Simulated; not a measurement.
# TlBi2: elastic constants, part 2 of 2

The task, for TlBi2: tighten the relaxation for response calculations and get the elastic tensor.

DFT r2SCAN, scalar-relativistic, plane waves, PAW. The steps go on from the part before.

## 3. Strained cells: the elastic tensor

Contents of input.yaml:

```yaml
crystal:
  lattice:
    - [5.7434834159, 0.0, 0.0]
    - [-2.871741708, 4.9740025443, 0.0]
    - [0.0, 0.0, 3.3682360651]
  atoms:
    - { symbol: Tl, position: [0.0, 0.0, 0.0] }
    - { symbol: Bi, position: [0.6666666667, 0.3333333333, 0.5] }
    - { symbol: Bi, position: [0.3333333333, 0.6666666667, 0.5] }
basis:
  ecutwfc: 500
kpoints:
  mp_grid: { grid: [9, 9, 12] }
hamiltonian:
  xc: r2scan
scf:
  occupations: { method: fermi_dirac, width: 0.15 }
output:
  forces: true
  stress: true
  eigenvalues: true
elastic:
  mode: relaxed_ion
  amplitude: 0.005
  stencil: two_point
```

Started as:

```
$ dft run input.yaml --threads 2 --pin off --max-ram 5120MiB --backend cpu --events-out ev --progress --plain --runs-dir out
```

The program printed:

```text
Warning: RAYON_NUM_THREADS=2 ignored (pool sized by the plan → 2); use --threads N
band count auto-derived: 28 (N_el = 43.0; filled up to band 22; 26 by the electrons, moments and atoms)
Engine: dft, aarch64-unknown-linux-gnu
Pseudopotentials: kind: paw
Pseudopotential: Tl, paw, valence charge 13, recommended cutoff 500 eV (meta_gga), Tl.paw
Pseudopotential: Bi, paw, valence charge 15, recommended cutoff 500 eV (meta_gga), Bi.paw
Functional definition: r2SCAN
  parameter k0 = 0.174
  parameter k1 = 0.065
  parameter a1 = 4.9479
  exchange = r2scan_x(k0 = k0, k1 = k1, a1 = a1)
  correlation = r2scan_c
Crystal: 3 atoms, lattice volume = 96.224 Å³
Basis set: ecut = 500 eV, 2413 PW (Γ), exchange–correlation on 180×180×100 points (64 copies of the dense FFT grid, shifted against one another)
Bands: 28, of which v1, the nominal top of the filled ones, is band 22 counted from 1 (21 counted from 0)
Symmetry: 24 space group operations
Space group: P6/mmm (ITA 191), of the structure as read, at distance tolerance 4.6e-5 Å
k-points: 84 of 972
Non-local potential: Tl, projectors of the file, l = 0: 2, l = 1: 2, l = 2: 2, l = 3: 1
Non-local potential: Bi, projectors of the file, l = 0: 2, l = 1: 2, l = 2: 2, l = 3: 2
PAW form: soft (Blöchl's): semilocal exchange-correlation on the pseudo side does not see the compensation charge
PAW frozen core: Tl, regenerated for the run's functional (the file was generated under x = pbe(κ = 0.804, μ = 0.2195149727645171), c = pbe(β = 0.06672455060314922))
PAW frozen core: Bi, regenerated for the run's functional (the file was generated under x = pbe(κ = 0.804, μ = 0.2195149727645171), c = pbe(β = 0.06672455060314922))
PAW one-centre angular grid: Tl, 590 points (default); XC on 160 Gauss nodes
PAW one-centre angular grid: Bi, 590 points (default); XC on 160 Gauss nodes
Initial density: superposition of atomic densities (neutral atoms: chi_scale 0, normalization atom), corrected by the library's trained network
Initial wavefunctions: pseudopotential atomic-orbital guess
Functional: x = r2scan, c = r2scan; τ floored in thin density (d = 2e-4 eV/Å³)
SCF iter   1: F=—  HF=-36280.686230 eV  |F-HF|=—  |Δ(HF+E_count)|=         —  Δρ=5.28e-3  dr2=2.77e-2  dr2_τ=4.45e-3  ethr=1.77e-3  ⟨swp⟩=7.8  Hψ=11211  notcnv=0
preconditioner: auto → Kerker (q_TF=auto, 2.386 Å⁻¹)  [metal: Δε(μ)=0.029 eV  Ē_g=19.301 eV  σ=0.150 eV  W_gap=0.05  n_scr=26 (ndim 8)  ℏωp=24.8 eV  f_vac=0.000  D(μ)=1.42/eV (n_scr^D=6)]
SCF iter   2: F=—  HF=-36280.690762 eV  |F-HF|=—  |Δ(HF+E_count)|=   4.53e-3  Δρ=2.52e-3  dr2=9.08e-3  dr2_τ=3.35e-4  ethr=6.45e-5  ⟨swp⟩=2.0  Hψ=3875  notcnv=0
SCF iter   3: F=—  HF=-36280.690858 eV  |F-HF|=—  |Δ(HF+E_count)|=   9.63e-5  Δρ=7.73e-4  dr2=1.62e-3  dr2_τ=1.60e-5  ethr=2.11e-5  ⟨swp⟩=2.0  Hψ=3163  notcnv=0
SCF iter   4: F=—  HF=-36280.690918 eV  |F-HF|=—  |Δ(HF+E_count)|=   5.97e-5  Δρ=1.74e-4  dr2=5.55e-5  dr2_τ=7.83e-7  ethr=3.77e-6  ⟨swp⟩=2.6  Hψ=3370  notcnv=0
SCF iter   5: F=—  HF=-36280.690917 eV  |F-HF|=—  |Δ(HF+E_count)|=   1.35e-6  Δρ=5.22e-5  dr2=1.98e-6  dr2_τ=1.83e-7  ethr=1.29e-7  ⟨swp⟩=2.0  Hψ=3313  notcnv=0
SCF iter   6: F=—  HF=-36280.690909 eV  |F-HF|=—  |Δ(HF+E_count)|=   7.29e-6  Δρ=1.16e-5  dr2=1.92e-7  dr2_τ=7.58e-9  ethr=4.60e-9  ⟨swp⟩=2.0  Hψ=3344  notcnv=0  defer=1
SCF iter   7: F=—  HF=-36280.690909 eV  |F-HF|=—  |Δ(HF+E_count)|=   1.33e-7  Δρ=3.08e-6  dr2=1.23e-8  dr2_τ=5.72e-10  ethr=4.48e-10  ⟨swp⟩=2.0  Hψ=3344  notcnv=0  defer=1
SCF iter   8: F=—  HF=-36280.690909 eV  |F-HF|=—  |Δ(HF+E_count)|=   1.04e-8  Δρ=1.00e-6  dr2=1.04e-9  dr2_τ=1.52e-11  ethr=2.86e-11  ⟨swp⟩=2.0  Hψ=4169  notcnv=0  defer=1
SCF iter   9: F=—  HF=-36280.690909 eV  |F-HF|=—  |Δ(HF+E_count)|=   1.11e-9  Δρ=2.50e-7  dr2=9.87e-11  dr2_τ=2.38e-12  ethr=2.41e-12  ⟨swp⟩=2.4  Hψ=3942  notcnv=0  defer=1
SCF iter  10: F=—  HF=-36280.690909 eV  |F-HF|=—  |Δ(HF+E_count)|=  5.82e-11  Δρ=6.37e-8  dr2=5.10e-12  dr2_τ=1.02e-13  ethr=2.29e-13 (applied; sched 1.00e-12)  ⟨swp⟩=2.0  Hψ=3427  notcnv=0  defer=6
SCF iter  11: F=—  HF=-36280.690909 eV  |F-HF|=—  |Δ(HF+E_count)|=  2.18e-11  Δρ=1.64e-8  dr2=2.95e-13  dr2_τ=7.49e-15  ethr=1.19e-14 (applied; sched 1.00e-12)  ⟨swp⟩=2.0  Hψ=3487  notcnv=0  defer=6
SCF iter  12: F=-36280.690909 eV  HF=-36280.690909 eV  |F-HF|=1.46e-11  |Δ(HF+E_count)|=    0.00e0  Δρ=5.50e-9  dr2=3.07e-14  dr2_τ=2.45e-15  ethr=1.00e-12  ⟨swp⟩=5.7  Hψ=9253  notcnv=0
SCF 1 converged in 12 iterations: F = -36280.690909 eV  dr2 = 3.07e-14
Initial density: handed on by an earlier stage of this run
Initial wavefunctions: those handed on with the density
iter 1 solved again at ethr=1.00e-12 eV; its pass at ethr=3.10e-3 eV (dr2=9.92e-13 eV) is discarded
SCF iter   1: F=—  HF=-36280.690909 eV  |F-HF|=—  |Δ(HF+E_count)|=         —  Δρ=5.49e-9  dr2=3.08e-14  dr2_τ=2.45e-15  ethr=1.00e-12  ⟨swp⟩=3.0  Hψ=12336  notcnv=0
preconditioner: auto → Kerker (q_TF=auto, 2.386 Å⁻¹)  [metal: Δε(μ)=0.074 eV  Ē_g=19.212 eV  σ=0.150 eV  W_gap=0.12  n_scr=26 (ndim 8)  ℏωp=24.8 eV  f_vac=0.000  D(μ)=1.41/eV (n_scr^D=6)]
SCF iter   2: F=-36280.690909 eV  HF=-36280.690909 eV  |F-HF|=2.18e-11  |Δ(HF+E_count)|=  1.60e-10  Δρ=3.65e-9  dr2=1.54e-14  dr2_τ=2.10e-16  ethr=1.00e-12  ⟨swp⟩=5.8  Hψ=9577  notcnv=0
SCF 2 converged in 2 iterations: F = -36280.690909 eV  dr2 = 1.54e-14
Crystal: 3 atoms, lattice volume = 95.743 Å³
Basis set: ecut = 500 eV, 2405 PW (Γ), exchange–correlation on 180×180×100 points (64 copies of the dense FFT grid, shifted against one another)
Symmetry: 8 space group operations
k-points: 175 of 972
Initial wavefunctions: pseudopotential atomic-orbital guess (no wavefunctions were taken with the density)
iter 1 solved again at ethr=8.58e-5 eV; its pass at ethr=3.10e-3 eV (dr2=3.69e-2 eV) is discarded
SCF iter   1: F=—  HF=-36280.705589 eV  |F-HF|=—  |Δ(HF+E_count)|=         —  Δρ=6.92e-3  dr2=3.77e-2  dr2_τ=1.29e-3  ethr=8.58e-5  ⟨swp⟩=1.2  Hψ=30051  notcnv=0
preconditioner: auto → Kerker (q_TF=auto, 2.388 Å⁻¹)  [metal: Δε(μ)=0.035 eV  Ē_g=19.113 eV  σ=0.150 eV  W_gap=0.06  n_scr=26 (ndim 8)  ℏωp=24.9 eV  f_vac=0.000  D(μ)=1.41/eV (n_scr^D=6)]
SCF iter   2: F=—  HF=-36280.693158 eV  |F-HF|=—  |Δ(HF+E_count)|=   1.24e-2  Δρ=3.35e-3  dr2=1.00e-2  dr2_τ=2.06e-4  ethr=8.58e-5  ⟨swp⟩=2.0  Hψ=8271  notcnv=0
SCF iter   3: F=—  HF=-36280.690362 eV  |F-HF|=—  |Δ(HF+E_count)|=   2.80e-3  Δρ=6.13e-4  dr2=5.44e-4  dr2_τ=6.73e-6  ethr=2.33e-5  ⟨swp⟩=2.0  Hψ=7895  notcnv=0
SCF iter   4: F=—  HF=-36280.690399 eV  |F-HF|=—  |Δ(HF+E_count)|=   3.68e-5  Δρ=1.79e-4  dr2=3.08e-5  dr2_τ=6.12e-7  ethr=1.26e-6  ⟨swp⟩=3.0  Hψ=8881  notcnv=0
SCF iter   5: F=—  HF=-36280.690437 eV  |F-HF|=—  |Δ(HF+E_count)|=   3.79e-5  Δρ=4.78e-5  dr2=2.66e-6  dr2_τ=9.14e-8  ethr=7.16e-8  ⟨swp⟩=2.1  Hψ=6791  notcnv=0
SCF iter   6: F=—  HF=-36280.690432 eV  |F-HF|=—  |Δ(HF+E_count)|=   5.54e-6  Δρ=1.06e-5  dr2=1.45e-7  dr2_τ=1.18e-8  ethr=6.18e-9  ⟨swp⟩=2.0  Hψ=6949  notcnv=0
SCF iter   7: F=—  HF=-36280.690432 eV  |F-HF|=—  |Δ(HF+E_count)|=   1.12e-7  Δρ=3.58e-6  dr2=2.08e-8  dr2_τ=3.84e-10  ethr=3.38e-10  ⟨swp⟩=2.0  Hψ=7050  notcnv=0
SCF iter   8: F=—  HF=-36280.690432 eV  |F-HF|=—  |Δ(HF+E_count)|=   5.09e-9  Δρ=1.05e-6  dr2=1.87e-9  dr2_τ=3.83e-11  ethr=4.83e-11  ⟨swp⟩=2.0  Hψ=8607  notcnv=0
SCF iter   9: F=—  HF=-36280.690432 eV  |F-HF|=—  |Δ(HF+E_count)|=  9.82e-10  Δρ=3.41e-7  dr2=1.92e-10  dr2_τ=4.98e-12  ethr=4.35e-12  ⟨swp⟩=2.0  Hψ=6968  notcnv=0
SCF iter  10: F=—  HF=-36280.690432 eV  |F-HF|=—  |Δ(HF+E_count)|=  1.75e-10  Δρ=9.47e-8  dr2=1.51e-11  dr2_τ=4.79e-13  ethr=4.48e-13 (applied; sched 1.00e-12)  ⟨swp⟩=2.0  Hψ=7001  notcnv=0
SCF iter  11: F=—  HF=-36280.690432 eV  |F-HF|=—  |Δ(HF+E_count)|=    0.00e0  Δρ=2.47e-8  dr2=1.24e-12  dr2_τ=2.00e-14  ethr=3.50e-14 (applied; sched 1.00e-12)  ⟨swp⟩=2.0  Hψ=6542  notcnv=0
SCF iter  12: F=-36280.690432 eV  HF=-36280.690432 eV  |F-HF|=7.28e-12  |Δ(HF+E_count)|=  1.46e-11  Δρ=7.42e-9  dr2=7.46e-14  dr2_τ=7.69e-16  ethr=1.00e-12  ⟨swp⟩=3.3  Hψ=19976  notcnv=0
SCF 3 converged in 12 iterations: F = -36280.690432 eV  dr2 = 7.46e-14
relax step   1: F+E_penalty+E_count = -36280.69043180 eV  Δ(F+E_penalty+E_count) = +0.000e0 eV  max|allowed force component| = 6.220e-3 eV/Å  Δτ_max = 0.0000 Å  (12 SCF iters, accepted)
[... from here on, the SCF cycles and remarks between the steps are left out ...]
relax step   2: F+E_penalty+E_count = -36280.69044207 eV  Δ(F+E_penalty+E_count) = -1.027e-5 eV  max|allowed force component| = 1.140e-3 eV/Å  Δτ_max = 0.0014 Å  (12 SCF iters, accepted)
relax step   3: F+E_penalty+E_count = -36280.69044243 eV  Δ(F+E_penalty+E_count) = -3.562e-7 eV  max|allowed force component| = 3.126e-6 eV/Å  Δτ_max = 0.0003 Å  (11 SCF iters, accepted)
relax step   1: F+E_penalty+E_count = -36280.69041267 eV  Δ(F+E_penalty+E_count) = +0.000e0 eV  max|allowed force component| = 5.433e-3 eV/Å  Δτ_max = 0.0000 Å  (12 SCF iters, accepted)
relax step   2: F+E_penalty+E_count = -36280.69042127 eV  Δ(F+E_penalty+E_count) = -8.604e-6 eV  max|allowed force component| = 3.554e-4 eV/Å  Δτ_max = 0.0015 Å  (12 SCF iters, accepted)
relax step   3: F+E_penalty+E_count = -36280.69042131 eV  Δ(F+E_penalty+E_count) = -3.711e-8 eV  max|allowed force component| = 1.102e-6 eV/Å  Δτ_max = 0.0001 Å  (10 SCF iters, accepted)
relax step   1: F+E_penalty+E_count = -36280.69082899 eV  Δ(F+E_penalty+E_count) = +0.000e0 eV  max|allowed force component| = 6.552e-5 eV/Å  Δτ_max = 0.0000 Å  (10 SCF iters, accepted)
relax step   2: F+E_penalty+E_count = -36280.69082900 eV  Δ(F+E_penalty+E_count) = -1.179e-9 eV  max|allowed force component| = 1.358e-5 eV/Å  Δτ_max = 0.0000 Å  (9 SCF iters, accepted)
relax step   1: F+E_penalty+E_count = -36280.69082899 eV  Δ(F+E_penalty+E_count) = +0.000e0 eV  max|allowed force component| = 6.552e-5 eV/Å  Δτ_max = 0.0000 Å  (10 SCF iters, accepted)
relax step   2: F+E_penalty+E_count = -36280.69082900 eV  Δ(F+E_penalty+E_count) = -1.171e-9 eV  max|allowed force component| = 1.359e-5 eV/Å  Δτ_max = 0.0000 Å  (9 SCF iters, accepted)
iter 1 solved again at ethr=1.00e-12 eV; its pass at ethr=3.10e-3 eV (dr2=9.86e-14 eV) is discarded
SCF iter   1: F=—  HF=-36280.690829 eV  |F-HF|=—  |Δ(HF+E_count)|=         —  Δρ=2.89e-9  dr2=1.52e-14  dr2_τ=7.06e-17  ethr=1.00e-12  ⟨swp⟩=3.0  Hψ=40301  notcnv=0
SCF iter   2: F=-36280.690829 eV  HF=-36280.690829 eV  |F-HF|=7.28e-12  |Δ(HF+E_count)|=  1.38e-10  Δρ=1.78e-9  dr2=5.83e-15  dr2_τ=5.45e-17  ethr=1.00e-12  ⟨swp⟩=5.8  Hψ=31413  notcnv=0
SCF 18 converged in 2 iterations: F = -36280.690829 eV  dr2 = 5.83e-15
SCF converged after 2 iterations
Free energy (F): -36280.690909 eV
Harris-Foulkes:  -36280.690909 eV  (|F-HF|=2.18e-11)
Internal energy: -36280.585677 eV  (E = F + TS)
E sigma→0 (E₀):  -36280.638293 eV
Entropy (-TS):   -0.105232 eV (-35.077 meV/atom)
Fermi energy:    10.460949 eV
--- Per-component energies (eV) ---
  E_band       = -217.486209
  E_kinetic    = 935.617753
  E_local      = -3825.954600  (includes V_loc(G=0)·N_el)
  E_nonlocal   = 1439.300903
  E_hartree    = 1269.241804
  E_xc         = -500.020417
  E_vxc        = -469.262441  (∫ρ·V_xc dr)
  E_paw        = -31568.084929  (= ΣΔE_a)
  E_vpaw       = -869.486879  (= ΣTr[D̂ρ^β])
  E_aug_tail   = -0.000526  (compensation charges beyond the density's cutoff)
  E_vtau       = 33.815973  (kinetic-family band-sum trace: ∫τ·v_τ [+ j·A + Jᵃ·Aᵃ] dr)
  E_ewald      = -4033.476521
  E_core_change = 2.790855  (= ΣΔE_core)
  E_smearing   = -0.105232  (= −TS)
  E_closure    = -0.000000  (closes the sum)
  Σ components = -36280.690909   (vs F -36280.690909, Δ=0.00e0)
--- Forces (eV/Å), atoms counted from 1 ---
  atom   1  Tl     0.00000000    -0.00000000     0.00000000
  atom   2  Bi    -0.00000000    -0.00000000     0.00000000
  atom   3  Bi     0.00000000     0.00000000     0.00000000
  max |Σ_I F_I| component: 1.85e-17 eV/Å
--- Stress (GPa, compression-positive) ---
       -0.005240       0.000000       0.000000
        0.000000      -0.005240       0.000000
        0.000000       0.000000       0.004665
  P = ⅓ Tr σ = -0.0019 GPa (-0.019 kbar)
--- Band table (eV; the first three rows and the last of 84) ---
  k-point 0: bands = ["-13.3594", "-13.2587", "-13.2535", "-13.2535", "-13.1792", "-13.1792", "-13.1683", "-13.1683", "-13.1279", "-13.1279", "-2.8907", "-1.9701", "-1.6599", "-1.6599", "-1.5117", "-1.5117", "0.1511", "4.1213", "7.1221", "7.1221", "8.5882", "8.5882", "12.9918", "16.1784", "17.0719", "17.0719", "17.6487", "19.6222"]
[... 3 lines left out ...]
--- Elastic constants: 3 strain directions × 2 members + reference (group order 24) ---
  dense FFT box of the reference and of every strained cell: 45×45×25
  strains applied: 11, 33, 23; error gains: componentwise 1.00 (the most a stress slope's error grows in a printed constant), spectral 1.41 (1 for all six strains in a standard setting)
  C = ∂σ_k/∂η_j (tension-positive GPa; Voigt order 11 22 33 23 13 12):
        63.866     42.070     25.532      0.000      0.000     -0.000
        42.070     63.866     25.532      0.000      0.000     -0.000
        25.577     25.577     74.513      0.000      0.000      0.000
         0.000      0.000      0.000     10.938     -0.000      0.000
         0.000      0.000      0.000      0.000     10.938      0.000
         0.000     -0.000     -0.000      0.000      0.000     10.898
  reference stress σ⁰ (GPa):      0.005      0.005     -0.005     -0.000     -0.000     -0.000
  C* (energy form; C + prestress term) asymmetry max|C*_kj − C*_jk| = 3.491e-2 GPa — a small one proves nothing (zero by symmetry where the batch's group is 432, −43m or m−3m); a large one is finite-difference/SCF noise where every solve meets its electron count
  moduli (Voigt/Reuss/Hill, GPa): K = 43.18/43.13/43.15   G = 13.83/12.32/13.08   E = 35.63   ν = 0.362
  mechanically stable: yes (min eigenvalue of sym C = 10.90 GPa)
  the stresses are not corrected for the forces that the relaxations left standing (`elastic.f_tol`)
  strain η (Voigt 11):  stress-route row diagonal C_11 = 63.87 GPa, energy-path curvature d²(F+E_count+ΔE)/dδ²/Ω₀ = 63.86 GPa
         δ    σ_11 (GPa)             F (eV)   n_scf  n_hpsi   n_pw
    -5.000e-3      -0.3189      -36280.6904424       2   49182   2472   relax 3 steps, max|allowed force component| 3.13e-6 eV/Å
     5.000e-3       0.3198      -36280.6904213       2   49078   2481   relax 3 steps, max|allowed force component| 1.10e-6 eV/Å
  strain η (Voigt 33):  stress-route row diagonal C_33 = 74.51 GPa, energy-path curvature d²(F+E_count+ΔE)/dδ²/Ω₀ = 74.45 GPa
         δ    σ_33 (GPa)             F (eV)   n_scf  n_hpsi   n_pw
    -5.000e-3      -0.3901      -36280.6903238      11   50092   2460   relax 0 steps, max|allowed force component| 2.96e-16 eV/Å
     5.000e-3       0.3550      -36280.6903779       9   45966   2478   relax 0 steps, max|allowed force component| 2.59e-16 eV/Å
  strain η (Voigt 23):  stress-route row diagonal C_44 = 10.94 GPa, energy-path curvature d²(F+E_count+ΔE)/dδ²/Ω₀ = 10.94 GPa
         δ    σ_23 (GPa)             F (eV)   n_scf  n_hpsi   n_pw
    -5.000e-3      -0.0547      -36280.6908290       2   77345   2470   relax 2 steps, max|allowed force component| 1.36e-5 eV/Å
     5.000e-3       0.0547      -36280.6908290       2   77212   2470   relax 2 steps, max|allowed force component| 1.36e-5 eV/Å
```

It took 9.8 min on 2 threads of Arm Neoverse V1, shared host; peak memory 1.2 GiB.

What follows for a polycrystal (Hill averages; density 10.740 g/cm³):

| quantity | value |
| --- | --- |
| bulk modulus B | 43.2 GPa |
| shear modulus G | 13.1 GPa |
| B/G | 3.30 |
| universal anisotropy index | 0.61 |
| sound speeds v_l, v_t | 2375, 1103 m/s |
| Debye temperature Θ | 116 K |

Young's modulus by Cartesian direction:

| direction | E (GPa) |
| --- | --- |
| (1, 0, 0) | 35 |
| (0, 1, 0) | 35 |
| (0, 0, 1) | 62 |
| (1, 1, 0) | 35 |
| (1, 0, 1) | 31 |
| (0, 1, 1) | 31 |
| (1, 1, 1) | 30 |

## 4. What came out

The summary covers parts 1 to 2.

| quantity | value |
| --- | --- |
| C11, C12, C44 (relaxed-ion) | 64, 42, 11 GPa |
| C33, C13, C66 (relaxed-ion) | 75, 26, 11 GPa |
| B, G, E (Hill) (relaxed-ion) | 43, 13, 36 GPa |
| Poisson ratio (relaxed-ion) | 0.36 |
| Debye temperature | 116 K |

What this shows: The tensor is positive definite (least eigenvalue 11 GPa), so the crystal resists every homogeneous strain. B/G = 3.30 lies over 1.75, which by Pugh's rule of thumb suggests ductile behaviour; Young's modulus ranges from about 30 to 62 GPa with direction. Against the measured Debye temperature of TlBi2, 104 K (ceramic; “Superconductivity in TlBi2 with a large Kadowaki-Woods ratio”, 2022, arxiv:2204.04863), the calculated 116 K is off by +12.0 %. The runs treat Bi, Tl without spin-orbit coupling. A measured lattice constant a of TlBi2 is 5.68 Å (powder; “Superconductivity in TlBi2 with a large Kadowaki-Woods ratio”, 2022, arxiv:2204.04863); the calculated 5.743 Å misses it by +1.1 %. That is the cell relaxed with r2SCAN. A measured lattice constant c of TlBi2 is 3.37 Å (powder; “Superconductivity in TlBi2 with a large Kadowaki-Woods ratio”, 2022, arxiv:2204.04863); the calculated 3.368 Å misses it by -0.1 %. The calculation is for a static lattice.
